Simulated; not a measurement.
# C₂H₈AlFSi: single points with varied inputs, part 2 of 2

Gaussian basis; the settings change from run to run. Earlier steps stand in the parts before.

## Step 9: rPW86-PBE/6-31++G**

Options: unrestricted orbitals, atoms shaken by 0.03 Å, D3(BJ) dispersion, the search for lower states set to full.

Contents of in.yaml:

```yaml
crystal:
  periodic: [false, false, false]
  atoms:
    - {symbol: C, position_ang: [-1.744289, 0.095988, -0.173872]}
    - {symbol: Si, position_ang: [0.100153, 0.147642, -0.372387]}
    - {symbol: C, position_ang: [0.743974, -1.575141, -0.425770]}
    - {symbol: F, position_ang: [0.337983, 0.730559, -1.936026]}
    - {symbol: Al, position_ang: [1.192257, 1.677536, 1.180378]}
    - {symbol: H, position_ang: [-2.237228, -0.550466, -1.036755]}
    - {symbol: H, position_ang: [-2.206197, 1.150497, -0.320974]}
    - {symbol: H, position_ang: [-2.039125, -0.335571, 0.741637]}
    - {symbol: H, position_ang: [0.571913, -2.073740, 0.582221]}
    - {symbol: H, position_ang: [1.824025, -1.633424, -0.546019]}
    - {symbol: H, position_ang: [0.344645, -2.184462, -1.206862]}
    - {symbol: H, position_ang: [2.350985, 1.209062, 2.189505]}
    - {symbol: H, position_ang: [0.861249, 3.218090, 1.257723]}
basis:
  gaussian: {orbitals: "6-31++G**"}
magnetization: {spin_polarized: true, initial_magnetization: 0}
hamiltonian: {xc: {name: rPW86-PBE}, dispersion: d3bj}
scf: {lower_state_search: full}
output: {forces: true}
```

Launch:

```sh
> dft run in.yaml --threads 4 --pin off --events-out ev --progress --plain --max-ram 10444MiB
```

The program printed (excerpt; [...] marks lines left out):

```text
Functional definition: rPW86-PBE
  name "rPW86-PBE"
  cite "Murray, Lee & Langreth, J. Chem. Theory Comput. 5, 2754 (2009) doi:10.1021/ct900365q"
  cite "Perdew, Burke & Ernzerhof, Phys. Rev. Lett. 77, 3865 (1996) doi:10.1103/PhysRevLett.77.3865"
  parent pbe
[...]
1500 factors; their error is unknown
[...]
mean field -19421.94968613 eV, -713.7434862950 hartree, gradient 9.0e-6 eV, S^2 0.000000; 0 other end points of the search recorded, 0 dependent functions left out
[...]
reference -19421.94988913 eV, -713.7434937551 hartree; 28, 28 occupied and 123, 123 virtual orbitals, 1500 factors
Total energy: -19422.22467317 eV, -713.7535918824 hartree
Atom 0 at    -1.744289     0.095988    -0.173872 Å, force    -1.669546     0.996909    -3.181220 eV/Å
Atom 1 at     0.100153     0.147642    -0.372387 Å, force    -0.069681     0.391035    -0.868278 eV/Å
[...]
Atom 3 at     0.337983     0.730559    -1.936026 Å, force     0.099054     0.166209     0.137808 eV/Å
Atom 4 at     1.192257     1.677536     1.180378 Å, force     0.493058     0.096104     0.334783 eV/Å
Atom 5 at    -2.237228    -0.550466    -1.036755 Å, force     0.961220     1.002575     1.456970 eV/Å
Atom 6 at    -2.206197     1.150497    -0.320974 Å, force     0.586541    -1.455635     0.472130 eV/Å
Atom 7 at    -2.039125    -0.335571     0.741637 Å, force    -0.626460    -0.488063     1.500747 eV/Å
Atom 8 at     0.571913    -2.073740     0.582221 Å, force    -0.086871     0.300135    -0.898535 eV/Å
Atom 9 at     1.824025    -1.633424    -0.546019 Å, force     0.501138     0.213465    -0.087614 eV/Å
Atom 10 at     0.344645    -2.184462    -1.206862 Å, force    -0.748597    -0.557823    -0.717334 eV/Å
Atom 11 at     2.350985     1.209062     2.189505 Å, force    -0.061665    -0.102548    -0.036058 eV/Å
Atom 12 at     0.861249     3.218090     1.257723 Å, force    -0.178023     0.259663    -0.063106 eV/Å
Dipole moment:    -0.152573    -0.282752     0.312234 e Å
```

Wall time 8.5 s (4 threads, shared host).

Largest force 3.728 eV/Å, dipole 2.15 D, ⟨S²⟩ 0.000.

## Step 10: wB97/def2-TZVPD

Set apart from the defaults: density fitting with cc-pVTZ-jkfit, the search for lower states set to light.

Contents of in.yaml:

```yaml
crystal:
  periodic: [false, false, false]
  atoms:
    - {symbol: C, position_ang: [-1.771979, 0.114796, -0.210684]}
    - {symbol: Si, position_ang: [0.085651, 0.157292, -0.417006]}
    - {symbol: C, position_ang: [0.759167, -1.584911, -0.403392]}
    - {symbol: F, position_ang: [0.377246, 0.758846, -1.896740]}
    - {symbol: Al, position_ang: [1.209544, 1.683115, 1.188225]}
    - {symbol: H, position_ang: [-2.228411, -0.510683, -0.983726]}
    - {symbol: H, position_ang: [-2.206038, 1.114678, -0.280525]}
    - {symbol: H, position_ang: [-2.043493, -0.303446, 0.763281]}
    - {symbol: H, position_ang: [0.582236, -2.053542, 0.569294]}
    - {symbol: H, position_ang: [1.835406, -1.602246, -0.589095]}
    - {symbol: H, position_ang: [0.269437, -2.194953, -1.168033]}
    - {symbol: H, position_ang: [2.359845, 1.169647, 2.163727]}
    - {symbol: H, position_ang: [0.791789, 3.216608, 1.279574]}
basis:
  gaussian: {orbitals: def2-TZVPD, fitting: {mean_field: cc-pVTZ-jkfit}}
hamiltonian: {xc: {name: wB97}}
scf: {lower_state_search: light}
```

The command is unchanged.

The program printed (excerpt; [...] marks lines left out):

```text
Functional definition: wB97
  name "wB97"
  cite "Chai & Head-Gordon, J. Chem. Phys. 128, 084106 (2008) doi:10.1063/1.2834918"
  cite "Becke, J. Chem. Phys. 107, 8554 (1997) doi:10.1063/1.475007"
[...]
  # The coefficients of nought are those of the uniform gas.
[...]
      + integral(e_c_pw_opposite_spin*poly(b97_u_opposite, 1, cos1, cos2, cos3, cos4))
719 factors; integrals over basis functions are off by at most 8.4e-1 eV
719 factors; integrals over basis functions are off by at most 5.0e-3 eV
[...]
mean field -19399.11895962 eV, -712.9044725710 hartree, gradient 2.4e-5 eV, S^2 0.000000; 0 other end points of the search recorded, 0 dependent functions left out
reference -19399.11894235 eV, -712.9044719364 hartree; 28, 28 occupied and 244, 244 virtual orbitals, 719 factors
Total energy: -19399.11894235 eV, -712.9044719364 hartree
```

Wall time 6.5 s (4 threads, shared host); peak memory 0.86 GiB.

## Step 11: The runs in one table

| level | charge | multiplicity | geometry | functions | energy (eV) | time |
| --- | --- | --- | --- | --- | --- | --- |
| B2PLYP/cc-pVTZ-DK | 1 | 2 | scaled | 270 | -19409.583 | 73 s |
| CAM-B3LYP/def2-TZVPP | 0 | 1 | relaxed | 289 | -19427.615 | 7 s |
| r2SCAN0/aug-pcseg-2 | 0 | 1 | shaken | 422 | -19395.581 | 13 s |
| BHLYP/x2c-TZVPPall | 0 | 1 | shaken, point charge | 289 | -19429.544 | 2 s |
| RPA/aug-cc-pVTZ | 1 | 2 | shaken | 422 | -19361.459 | 46 s |
| r2SCANh/def2-mTZVP | 0 | 1 | relaxed | 125 | -19395.178 | 2.2 s |
| B3LYP/def2-SVPD | 0 | 1 | scaled, point charge | 175 | -19381.662 | 1.9 s |
| rPW86-PBE/6-31++G** | 0 | 1 | shaken | 151 | -19422.225 | 8.5 s |
| wB97/def2-TZVPD | 0 | 1 | relaxed | 272 | -19399.119 | 6.5 s |

## Step 12: Outcome

The summary covers parts 1 to 2.

| quantity | value |
| --- | --- |
| runs | 9 |
| quickest | B3LYP/def2-SVPD, 1.9 s |
| slowest | B2PLYP/cc-pVTZ-DK, 73 s |
| spread of total energies, same state and geometry | 32.4 eV |

**Reading.** B2PLYP/cc-pVTZ-DK took 39 times as long as B3LYP/def2-SVPD. The jobs differ in tasks and options as well as level. The totals spread over 32 eV; they can't be compared across methods or bases. Some of these runs are scalar-relativistic and others not, which shifts the totals of all-electron atoms past neon by eV; core potentials, where a basis has them, take the core out of the total altogether. At the PBE0-D4/def2-TZVP geometry and in the same state, runs without warnings or point charges leave forces up to 0.17 eV/Å (CAM-B3LYP/def2-TZVPP), against 3.7 eV/Å where the atoms were moved.
